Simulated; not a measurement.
**CH8ClGeNSi: one molecule under many settings**

Aim: run CH8ClGeNSi under a spread of inputs, and see what each costs and gives.

Computed with an electronic-structure code, Gaussian basis. Level: the settings change from run to run.

**1. The geometry**

An earlier PBE0-D4 in a triple-zeta def2 set relaxation fixed the geometry.

13 atoms, charge 0, spin multiplicity 1.

Atoms are counted from 1 here; the program's logs count them from 0.

Bond lengths: C1–N2 1.458 Å, C1–H6 1.095 Å, C1–H7 1.096 Å, C1–H8 1.094 Å, N2–Ge3 1.850 Å, N2–Si4 1.699 Å, Ge3–H9 1.539 Å, Ge3–H10 1.532 Å, Ge3–H11 1.540 Å, Si4–Cl5 2.073 Å, Si4–H12 1.481 Å, Si4–H13 1.479 Å. Angles: N2–C1–H6 110.8°, N2–C1–H7 112.5°, N2–C1–H8 110.5°, H6–C1–H7 108.0°, H6–C1–H8 107.2°, H7–C1–H8 107.6°, C1–N2–Ge3 115.4°, C1–N2–Si4 119.4°, Ge3–N2–Si4 123.2°, N2–Ge3–H9 107.3°, N2–Ge3–H10 107.6°, N2–Ge3–H11 109.8°, H9–Ge3–H10 111.8°, H9–Ge3–H11 109.2°, H10–Ge3–H11 111.1°, N2–Si4–Cl5 113.7°, N2–Si4–H12 109.5°, N2–Si4–H13 109.0° and more.

**2. revPBE0/def2-TZVPD**

Set apart from the defaults: D3(BJ) dispersion.

in.yaml

```yaml
crystal:
  periodic: [false, false, false]
  atoms:
    - {symbol: C, position_ang: [-1.393875, -0.541891, 0.344061]}
    - {symbol: N, position_ang: [-0.084148, 0.078495, 0.180659]}
    - {symbol: Ge, position_ang: [1.362571, -1.029753, 0.496252]}
    - {symbol: Si, position_ang: [0.041647, 1.560292, -0.641971]}
    - {symbol: Cl, position_ang: [-0.172568, 1.392009, -2.696938]}
    - {symbol: H, position_ang: [-1.469736, -1.040911, 1.315812]}
    - {symbol: H, position_ang: [-1.608163, -1.282739, -0.435204]}
    - {symbol: H, position_ang: [-2.183308, 0.214491, 0.306344]}
    - {symbol: H, position_ang: [1.242488, -1.536348, 1.944400]}
    - {symbol: H, position_ang: [2.635346, -0.202380, 0.287548]}
    - {symbol: H, position_ang: [1.318772, -2.232226, -0.465533]}
    - {symbol: H, position_ang: [-1.055318, 2.458228, -0.211861]}
    - {symbol: H, position_ang: [1.386790, 2.128030, -0.408766]}
basis:
  gaussian: {orbitals: def2-TZVPD}
hamiltonian: {xc: {name: revPBE0}, dispersion: d3bj}
output: {forces: true}
```

Command:

```console
$ dft run in.yaml --threads 4 --pin off --events-out ev --progress --plain --max-ram 11315MiB
```

What it wrote:

```text
Functional definition: revPBE0
  name "revPBE0"
  cite "Zhang & Yang, Phys. Rev. Lett. 80, 890 (1998) doi:10.1103/PhysRevLett.80.890"
  cite "Adamo & Barone, J. Chem. Phys. 110, 6158 (1999) doi:10.1063/1.478522"
  cite "Perdew, Burke & Ernzerhof, Phys. Rev. Lett. 77, 3865 (1996) doi:10.1103/PhysRevLett.77.3865"
  parameter a = 0.25
  parameter kappa = 1.245
  parameter beta = 0.06672455060314922
  exchange = (1 - a)*pbe_x(kappa = kappa, mu = beta*pi^2/3) + a*exact_x
  correlation = pbe_c(beta = beta)
1791 factors; their error is unknown
mean field evaluation 1: about -79563.6035 eV, gradient 6.1e1 eV
mean field evaluation 2: about -79547.7294 eV, gradient 1.0e2 eV
mean field evaluation 4: about -79570.7171 eV, gradient 5.8e0 eV
mean field evaluation 8: about -79570.7780 eV, gradient 4.5e-2 eV
mean field evaluation 16: about -79571.0346 eV, gradient 1.0e-4 eV
mean field -79571.03462673 eV, -2924.1815873479 hartree, gradient 1.8e-5 eV, S^2 0.000000; 0 other end points of the search recorded, 0 dependent functions left out
the calculation of the forces begins
reference -79571.03468800 eV, -2924.1815895994 hartree; 42, 42 occupied and 247, 247 virtual orbitals, 1791 factors
Total energy: -79571.77220587 eV, -2924.2086928813 hartree
Atom 0 at    -1.393875    -0.541891     0.344061 Å, force    -0.115201    -0.038008     0.012323 eV/Å
Atom 1 at    -0.084148     0.078495     0.180659 Å, force     0.030410     0.026306     0.015259 eV/Å
Atom 2 at     1.362571    -1.029753     0.496252 Å, force     0.059659    -0.039940     0.009167 eV/Å
Atom 3 at     0.041647     1.560292    -0.641971 Å, force     0.012188     0.066715     0.062478 eV/Å
Atom 4 at    -0.172568     1.392009    -2.696938 Å, force    -0.009526    -0.015469    -0.086995 eV/Å
Atom 5 at    -1.469736    -1.040911     1.315812 Å, force     0.005687    -0.001664     0.003866 eV/Å
Atom 6 at    -1.608163    -1.282739    -0.435204 Å, force     0.008318    -0.002177    -0.009501 eV/Å
Atom 7 at    -2.183308     0.214491     0.306344 Å, force    -0.001114     0.002656    -0.002213 eV/Å
Atom 8 at     1.242488    -1.536348     1.944400 Å, force    -0.003199    -0.006634     0.023248 eV/Å
Atom 9 at     2.635346    -0.202380     0.287548 Å, force     0.017427     0.013936    -0.004857 eV/Å
Atom 10 at     1.318772    -2.232226    -0.465533 Å, force    -0.005119    -0.017652    -0.018584 eV/Å
Atom 11 at    -1.055318     2.458228    -0.211861 Å, force    -0.002539     0.007536    -0.002248 eV/Å
Atom 12 at     1.386790     2.128030    -0.408766 Å, force     0.003009     0.004395    -0.001941 eV/Å
Dipole moment:    -0.017038    -0.220563     0.387795 e Å
```

Run time: 8 s. Hardware: 4 threads of Arm Neoverse V2, shared host; peak memory 1.2 GiB.

Largest force 0.122 eV/Å, dipole 2.14 D.

**3. B3LYP/def2-SVPD**

This run has D3(BJ) dispersion.

in.yaml: that of step 2 with these lines changed.

```diff
@@ -17,4 +17,3 @@
 basis:
-  gaussian: {orbitals: def2-TZVPD}
-hamiltonian: {xc: {name: revPBE0}, dispersion: d3bj}
-output: {forces: true}
+  gaussian: {orbitals: def2-SVPD}
+hamiltonian: {xc: {name: B3LYP}, dispersion: d3bj}
```

The command is unchanged.

What it wrote:

```text
Functional definition: B3LYP
  name "B3LYP"
  cite "Stephens, Devlin, Chabalowski & Frisch, J. Phys. Chem. 98, 11623 (1994) doi:10.1021/j100096a001"
  cite "Becke, Phys. Rev. A 38, 3098 (1988) doi:10.1103/PhysRevA.38.3098"
  cite "Lee, Yang & Parr, Phys. Rev. B 37, 785 (1988) doi:10.1103/PhysRevB.37.785"
  cite "Vosko, Wilk & Nusair, Can. J. Phys. 58, 1200 (1980) doi:10.1139/p80-159"
  parameter a0 = 0.2
  parameter ax = 0.72
  parameter ac = 0.81
  exchange = (1 - a0 - ax)*slater_x + ax*b88_x + a0*exact_x
  correlation = (1 - ac)*vwn_rpa_c + ac*lyp_c
1803 factors; their error is unknown
mean field evaluation 1: about -79557.8778 eV, gradient 5.8e1 eV
mean field evaluation 2: about -79540.5434 eV, gradient 1.0e2 eV
mean field evaluation 4: about -79564.7439 eV, gradient 5.6e0 eV
mean field evaluation 8: about -79564.8066 eV, gradient 5.0e-2 eV
mean field evaluation 16: about -79565.0429 eV, gradient 5.8e-5 eV
mean field -79565.04288701 eV, -2923.9613949744 hartree, gradient 5.8e-5 eV, S^2 0.000000; 0 other end points of the search recorded, 0 dependent functions left out
reference -79565.04320333 eV, -2923.9614065991 hartree; 42, 42 occupied and 151, 151 virtual orbitals, 1803 factors
Total energy: -79565.68049281 eV, -2923.9848265555 hartree
```

Run time: 3.1 s. Hardware: 4 threads of Arm Neoverse V2, shared host.

**4. wPBEh/cc-pVDZ**

Options: multiplicity 3, restricted open-shell orbitals, atoms shaken by 0.15 Å, finite nuclei.

in.yaml

```yaml
crystal:
  periodic: [false, false, false]
  atoms:
    - {symbol: C, position_ang: [-1.561604, -0.647904, 0.367978]}
    - {symbol: N, position_ang: [-0.215896, -0.084029, 0.211401]}
    - {symbol: Ge, position_ang: [1.402756, -1.152927, 0.419919]}
    - {symbol: Si, position_ang: [0.310976, 1.523787, -0.714245]}
    - {symbol: Cl, position_ang: [-0.208518, 1.421963, -2.855161]}
    - {symbol: H, position_ang: [-1.527478, -0.934151, 1.329966]}
    - {symbol: H, position_ang: [-1.608222, -1.255757, -0.410142]}
    - {symbol: H, position_ang: [-2.121200, 0.127658, 0.261389]}
    - {symbol: H, position_ang: [1.030214, -1.666248, 1.632692]}
    - {symbol: H, position_ang: [2.339457, 0.090377, 0.487037]}
    - {symbol: H, position_ang: [1.367883, -2.249417, -0.535926]}
    - {symbol: H, position_ang: [-1.004902, 2.434134, -0.027110]}
    - {symbol: H, position_ang: [1.411151, 2.167620, -0.482122]}
basis:
  gaussian: {orbitals: cc-pVDZ, nuclear_model: gaussian}
magnetization: {spin_polarized: false, initial_magnetization: 2}
hamiltonian: {xc: {name: wPBEh}}
output: {forces: true}
```

Same command.

What it wrote:

```text
Functional definition: wPBEh
  name "wPBEh"
  cite "Heyd, Scuseria & Ernzerhof, J. Chem. Phys. 118, 8207 (2003) doi:10.1063/1.1564060"
  cite "Krukau, Vydrov, Izmaylov & Scuseria, J. Chem. Phys. 125, 224106 (2006) doi:10.1063/1.2404663"
  cite "Heyd & Scuseria, J. Chem. Phys. 120, 7274 (2004) doi:10.1063/1.1668634"
  cite "Ernzerhof & Perdew, J. Chem. Phys. 109, 3313 (1998) doi:10.1063/1.476928"
  cite "Perdew, Burke & Ernzerhof, Phys. Rev. Lett. 77, 3865 (1996) doi:10.1103/PhysRevLett.77.3865"
  parent pbe
  parameter a = 0.25
  parameter omega = 0.11/bohr
  exchange = wpbe_x - a*pbe_x_sr(omega) + a*exact_x_sr(omega)
  correlation = pbe_c
1313 factors; integrals over basis functions are off by at most 1.1e-3 eV
114 factors; integrals over basis functions are off by at most 3.4e-7 eV
mean field evaluation 1: about -79540.2549 eV, gradient 6.0e1 eV
mean field evaluation 2: about -79540.4365 eV, gradient 6.0e1 eV
mean field evaluation 4: about -79551.4551 eV, gradient 1.7e1 eV
mean field evaluation 8: about -79552.4496 eV, gradient 8.6e-1 eV
mean field evaluation 16: about -79552.4592 eV, gradient 1.2e-2 eV
mean field evaluation 32: about -79552.3363 eV, gradient 1.7e0 eV
mean field evaluation 64: about -79551.5292 eV, gradient 5.9e0 eV
mean field evaluation 96: about -79552.3848 eV, gradient 3.9e0 eV
mean field -79552.45920144 eV, -2923.4989530595 hartree, gradient 4.9e-5 eV, S^2 2.000000; 5 other end points of the search recorded, 0 dependent functions left out
the calculation of the forces begins
reference -79552.45924636 eV, -2923.4989547102 hartree; 43, 41 occupied and 88, 90 virtual orbitals, 1313 factors
Total energy: -79552.45924636 eV, -2923.4989547102 hartree
Atom 0 at    -1.561604    -0.647904     0.367978 Å, force     5.214888     1.190005     1.161084 eV/Å
Atom 1 at    -0.215896    -0.084029     0.211401 Å, force     0.065489    -0.295640    -0.749263 eV/Å
Atom 2 at     1.402756    -1.152927     0.419919 Å, force     1.774171     2.649928    -1.682914 eV/Å
Atom 3 at     0.310976     1.523787    -0.714245 Å, force    -6.374775    -1.401602    -1.316973 eV/Å
Atom 4 at    -0.208518     1.421963    -2.855161 Å, force     0.135698     0.239046     0.919049 eV/Å
Atom 5 at    -1.527478    -0.934151     1.329966 Å, force    -0.761376    -2.347261     3.691748 eV/Å
Atom 6 at    -1.608222    -1.255757    -0.410142 Å, force    -0.821789    -3.971409    -3.500633 eV/Å
Atom 7 at    -2.121200     0.127658     0.261389 Å, force    -4.759207     5.175917    -0.780931 eV/Å
Atom 8 at     1.030214    -1.666248     1.632692 Å, force    -1.072984    -1.648736     4.050656 eV/Å
Atom 9 at     2.339457     0.090377     0.487037 Å, force     0.095737    -0.784999    -0.352657 eV/Å
Atom 10 at     1.367883    -2.249417    -0.535926 Å, force     0.243354    -0.818489    -1.425316 eV/Å
Atom 11 at    -1.004902     2.434134    -0.027110 Å, force     1.804609    -1.187742    -1.025731 eV/Å
Atom 12 at     1.411151     2.167620    -0.482122 Å, force     4.456186     3.200981     1.011882 eV/Å
Dipole moment:    -0.140884    -0.548616     0.640633 e Å
```

Run time: 15 s. Hardware: 4 threads of Arm Neoverse V2, shared host; peak memory 0.65 GiB.

Largest force 7.075 eV/Å, dipole 4.11 D.

**5. BHLYP/def2-TZVP**

This run has a point charge of 2.00 e beside it, high accuracy.

in.yaml

```yaml
crystal:
  periodic: [false, false, false]
  atoms:
    - {symbol: C, position_ang: [-1.393875, -0.541891, 0.344061]}
    - {symbol: N, position_ang: [-0.084148, 0.078495, 0.180659]}
    - {symbol: Ge, position_ang: [1.362571, -1.029753, 0.496252]}
    - {symbol: Si, position_ang: [0.041647, 1.560292, -0.641971]}
    - {symbol: Cl, position_ang: [-0.172568, 1.392009, -2.696938]}
    - {symbol: H, position_ang: [-1.469736, -1.040911, 1.315812]}
    - {symbol: H, position_ang: [-1.608163, -1.282739, -0.435204]}
    - {symbol: H, position_ang: [-2.183308, 0.214491, 0.306344]}
    - {symbol: H, position_ang: [1.242488, -1.536348, 1.944400]}
    - {symbol: H, position_ang: [2.635346, -0.202380, 0.287548]}
    - {symbol: H, position_ang: [1.318772, -2.232226, -0.465533]}
    - {symbol: H, position_ang: [-1.055318, 2.458228, -0.211861]}
    - {symbol: H, position_ang: [1.386790, 2.128030, -0.408766]}
basis:
  gaussian: {orbitals: def2-TZVP, point_charges: [{charge: 2.00, position_ang: [7.069, -0.331, 0.032]}]}
hamiltonian: {xc: {name: BHLYP}}
accuracy: high
output: {forces: true}
```

The command is unchanged.

What it wrote:

```text
Functional definition: BHLYP
  name "BHLYP"
  cite "Becke, J. Chem. Phys. 98, 1372 (1993) doi:10.1063/1.464304"
  cite "Becke, Phys. Rev. A 38, 3098 (1988) doi:10.1103/PhysRevA.38.3098"
  cite "Lee, Yang & Parr, Phys. Rev. B 37, 785 (1988) doi:10.1103/PhysRevB.37.785"
  parameter a = 0.5
  exchange = (1 - a)*b88_x + a*exact_x
  correlation = lyp_c
4248 factors; integrals over basis functions are off by at most 2.1e-8 eV
mean field evaluation 1: about -79572.2889 eV, gradient 5.2e1 eV
mean field evaluation 2: about -79568.7741 eV, gradient 6.4e1 eV
mean field evaluation 4: about -79577.5033 eV, gradient 2.6e0 eV
mean field evaluation 8: about -79577.6635 eV, gradient 3.5e-1 eV
mean field evaluation 16: about -79577.6638 eV, gradient 9.2e-5 eV
mean field -79577.66377705 eV, -2924.4252041289 hartree, gradient 6.1e-8 eV, S^2 0.000000; 0 other end points of the search recorded, 0 dependent functions left out
the calculation of the forces begins
reference -79577.66381174 eV, -2924.4252054036 hartree; 42, 42 occupied and 190, 190 virtual orbitals, 4248 factors
Total energy: -79577.66381174 eV, -2924.4252054036 hartree
Atom 0 at    -1.393875    -0.541891     0.344061 Å, force    -0.469191    -0.312191     0.104051 eV/Å
Atom 1 at    -0.084148     0.078495     0.180659 Å, force     0.812131     0.008441    -0.101014 eV/Å
Atom 2 at     1.362571    -1.029753     0.496252 Å, force    -1.262825    -0.114611     0.091736 eV/Å
Atom 3 at     0.041647     1.560292    -0.641971 Å, force    -0.502326     0.334482    -0.085509 eV/Å
Atom 4 at    -0.172568     1.392009    -2.696938 Å, force     0.151774    -0.026666     0.208565 eV/Å
Atom 5 at    -1.469736    -1.040911     1.315812 Å, force     0.003191     0.168881    -0.283545 eV/Å
Atom 6 at    -1.608163    -1.282739    -0.435204 Å, force     0.075148     0.246107     0.227047 eV/Å
Atom 7 at    -2.183308     0.214491     0.306344 Å, force     0.273165    -0.228253     0.023075 eV/Å
Atom 8 at     1.242488    -1.536348     1.944400 Å, force     0.234082     0.069605    -0.147303 eV/Å
Atom 9 at     2.635346    -0.202380     0.287548 Å, force     0.360425     0.021895    -0.015814 eV/Å
Atom 10 at     1.318772    -2.232226    -0.465533 Å, force     0.231155     0.126804     0.067391 eV/Å
Atom 11 at    -1.055318     2.458228    -0.211861 Å, force     0.335906    -0.187834    -0.064029 eV/Å
Atom 12 at     1.386790     2.128030    -0.408766 Å, force    -0.112842    -0.136909    -0.007269 eV/Å
Dipole moment:    -0.559256    -0.208838     0.356556 e Å
```

It took 19 s on 4 threads of Arm Neoverse V2, shared host; peak memory 1.7 GiB.

Largest force 1.271 eV/Å, dipole 3.34 D.

**6. wB97M-V/6-31G**

This run has unrestricted orbitals, density fitting with cc-pVTZ-jkfit, high accuracy, the search for lower states set to light.

in.yaml: that of step 5 with these lines changed.

```diff
@@ -17,5 +17,7 @@
 basis:
-  gaussian: {orbitals: def2-TZVP, point_charges: [{charge: 2.00, position_ang: [7.069, -0.331, 0.032]}]}
-hamiltonian: {xc: {name: BHLYP}}
+  gaussian: {orbitals: 6-31G, fitting: {mean_field: cc-pVTZ-jkfit}}
+magnetization: {spin_polarized: true, initial_magnetization: 0}
+hamiltonian: {xc: {name: wB97M-V}}
 accuracy: high
+scf: {lower_state_search: light}
 output: {forces: true}
```

Launched as before.

What it wrote:

```text
Functional definition: wB97M-V
  name "wB97M-V"
  cite "Mardirossian & Head-Gordon, J. Chem. Phys. 144, 214110 (2016) doi:10.1063/1.4952647"
  cite "Becke, J. Chem. Phys. 107, 8554 (1997) doi:10.1063/1.475007"
  cite "Vydrov & Van Voorhis, J. Chem. Phys. 133, 244103 (2010) doi:10.1063/1.3521275"
  # Of w^i u^j: cxij and so on, Table III.
  parameter omega = 0.3/bohr
  parameter cx = 0.15
  parameter cx01 = 1.007
  parameter cx10 = 0.259
  parameter css00 = 0.443
  parameter css04 = -1.437
  parameter css10 = -4.535
  parameter css20 = -3.390
  parameter css43 = 4.278
  parameter cos00 = 1.000
  parameter cos10 = 1.358
  parameter cos20 = 2.924
  parameter cos21 = -8.812
  parameter cos60 = -1.390
  parameter cos61 = 9.142
  parameter b = 6.0
  parameter c = 0.01
  gx(w, u) = 1 - cx + cx01*u + cx10*w
  gss(w, u) = css00 + css04*u^4 + css10*w + css20*w^2 + css43*w^4*u^3
  gos(w, u) = cos00 + cos10*w + (cos20 + cos21*u)*w^2 + (cos60 + cos61*u)*w^6
  exchange = spin_sum(e_x_unif_sr(omega)*gx(b97_w, b97_u_x)) + cx*exact_x_sr(omega) + exact_x_lr(omega)
  correlation = spin_sum(e_c_pw_mod_same_spin*gss(b97_w, b97_u_same))
      + integral(e_c_pw_mod_opposite_spin*gos(b97_w_opposite, b97_u_opposite)) + vv10(b, c)
847 factors; integrals over basis functions are off by at most 2.6e-2 eV
847 factors; integrals over basis functions are off by at most 5.9e-7 eV
mean field evaluation 1: about -79554.8099 eV, gradient 3.0e1 eV
mean field evaluation 2: about -79554.2696 eV, gradient 3.3e1 eV
mean field evaluation 4: about -79558.7225 eV, gradient 1.1e0 eV
mean field evaluation 8: about -79558.7333 eV, gradient 1.2e-2 eV
mean field evaluation 16: about -79558.7333 eV, gradient 4.4e-6 eV
mean field -79558.73334059 eV, -2923.7295234204 hartree, gradient 4.0e-8 eV, S^2 0.000000; 0 other end points of the search recorded, 0 dependent functions left out
the calculation of the forces begins
reference -79558.73334625 eV, -2923.7295236283 hartree; 42, 42 occupied and 47, 47 virtual orbitals, 847 factors
Total energy: -79558.73334625 eV, -2923.7295236283 hartree
Atom 0 at    -1.393875    -0.541891     0.344061 Å, force    -0.461973    -0.208769     0.183102 eV/Å
Atom 1 at    -0.084148     0.078495     0.180659 Å, force     0.394065    -1.167175     0.369290 eV/Å
Atom 2 at     1.362571    -1.029753     0.496252 Å, force     0.008952     0.019516     0.102269 eV/Å
Atom 3 at     0.041647     1.560292    -0.641971 Å, force     0.379629     1.372547     1.507819 eV/Å
Atom 4 at    -0.172568     1.392009    -2.696938 Å, force    -0.219480    -0.180355    -2.220384 eV/Å
Atom 5 at    -1.469736    -1.040911     1.315812 Å, force     0.008049    -0.026565     0.067198 eV/Å
Atom 6 at    -1.608163    -1.282739    -0.435204 Å, force     0.003811    -0.051749    -0.070836 eV/Å
Atom 7 at    -2.183308     0.214491     0.306344 Å, force    -0.080840     0.051197     0.020783 eV/Å
Atom 8 at     1.242488    -1.536348     1.944400 Å, force     0.007511     0.005420    -0.060582 eV/Å
Atom 9 at     2.635346    -0.202380     0.287548 Å, force    -0.050677    -0.015382    -0.001796 eV/Å
Atom 10 at     1.318772    -2.232226    -0.465533 Å, force     0.000569     0.029676     0.037026 eV/Å
Atom 11 at    -1.055318     2.458228    -0.211861 Å, force    -0.169000     0.108895     0.048312 eV/Å
Atom 12 at     1.386790     2.128030    -0.408766 Å, force     0.179384     0.062743     0.017799 eV/Å
Dipole moment:     0.027214    -0.225082     0.587791 e Å
```

It took 46 s on 4 threads of Arm Neoverse V2, shared host; peak memory 1.5 GiB.

Largest force 2.238 eV/Å, dipole 3.03 D, ⟨S²⟩ 0.000.

**7. HF/def2-TZVP**

Options: charge -1, multiplicity 2, the search for lower states set to full.

in.yaml: that of step 6 with these lines changed.

```diff
@@ -17,7 +17,6 @@
 basis:
-  gaussian: {orbitals: 6-31G, fitting: {mean_field: cc-pVTZ-jkfit}}
-magnetization: {spin_polarized: true, initial_magnetization: 0}
-hamiltonian: {xc: {name: wB97M-V}}
-accuracy: high
-scf: {lower_state_search: light}
-output: {forces: true}
+  gaussian: {orbitals: def2-TZVP}
+total_charge: -1
+magnetization: {spin_polarized: true, initial_magnetization: 1}
+hamiltonian: {xc: {name: HF}}
+scf: {lower_state_search: full}
```

Same command.

What it wrote:

```text
Functional definition: HF
  name "HF"
  cite "Fock, Z. Phys. 61, 126 (1930) doi:10.1007/BF01340294"
  parent pbe
  exchange = exact_x
  correlation = 0
1862 factors; their error is unknown
mean field evaluation 1: about -79474.9761 eV, gradient 2.0e1 eV
mean field evaluation 2: about -79477.1389 eV, gradient 9.3e0 eV
mean field evaluation 4: about -79477.6321 eV, gradient 1.0e0 eV
mean field evaluation 8: about -79477.7088 eV, gradient 1.8e-1 eV
mean field evaluation 16: about -79479.1656 eV, gradient 4.1e-3 eV
mean field evaluation 32: about -79478.3236 eV, gradient 2.1e0 eV
mean field evaluation 64: about -79478.1294 eV, gradient 4.0e0 eV
mean field evaluation 96: about -79479.1626 eV, gradient 1.6e-1 eV
mean field evaluation 128: about -79478.5701 eV, gradient 4.4e-1 eV
mean field evaluation 160: about -79478.6801 eV, gradient 3.6e-1 eV
mean field evaluation 192: about -79477.6562 eV, gradient 1.0e0 eV
mean field evaluation 224: about -79479.1653 eV, gradient 7.3e-2 eV
mean field -79479.16563167 eV, -2920.8054640505 hartree, gradient 2.2e-5 eV, S^2 0.757565; 4 other end points of the search recorded, 0 dependent functions left out
reference -79479.16563167 eV, -2920.8054640505 hartree; 43, 42 occupied and 189, 190 virtual orbitals, 1862 factors
Total energy: -79479.16563167 eV, -2920.8054640505 hartree
```

It took 33 s on 4 threads of Arm Neoverse V2, shared host; peak memory 1.1 GiB.

⟨S²⟩ 0.758.

[end of part 1 of 2]
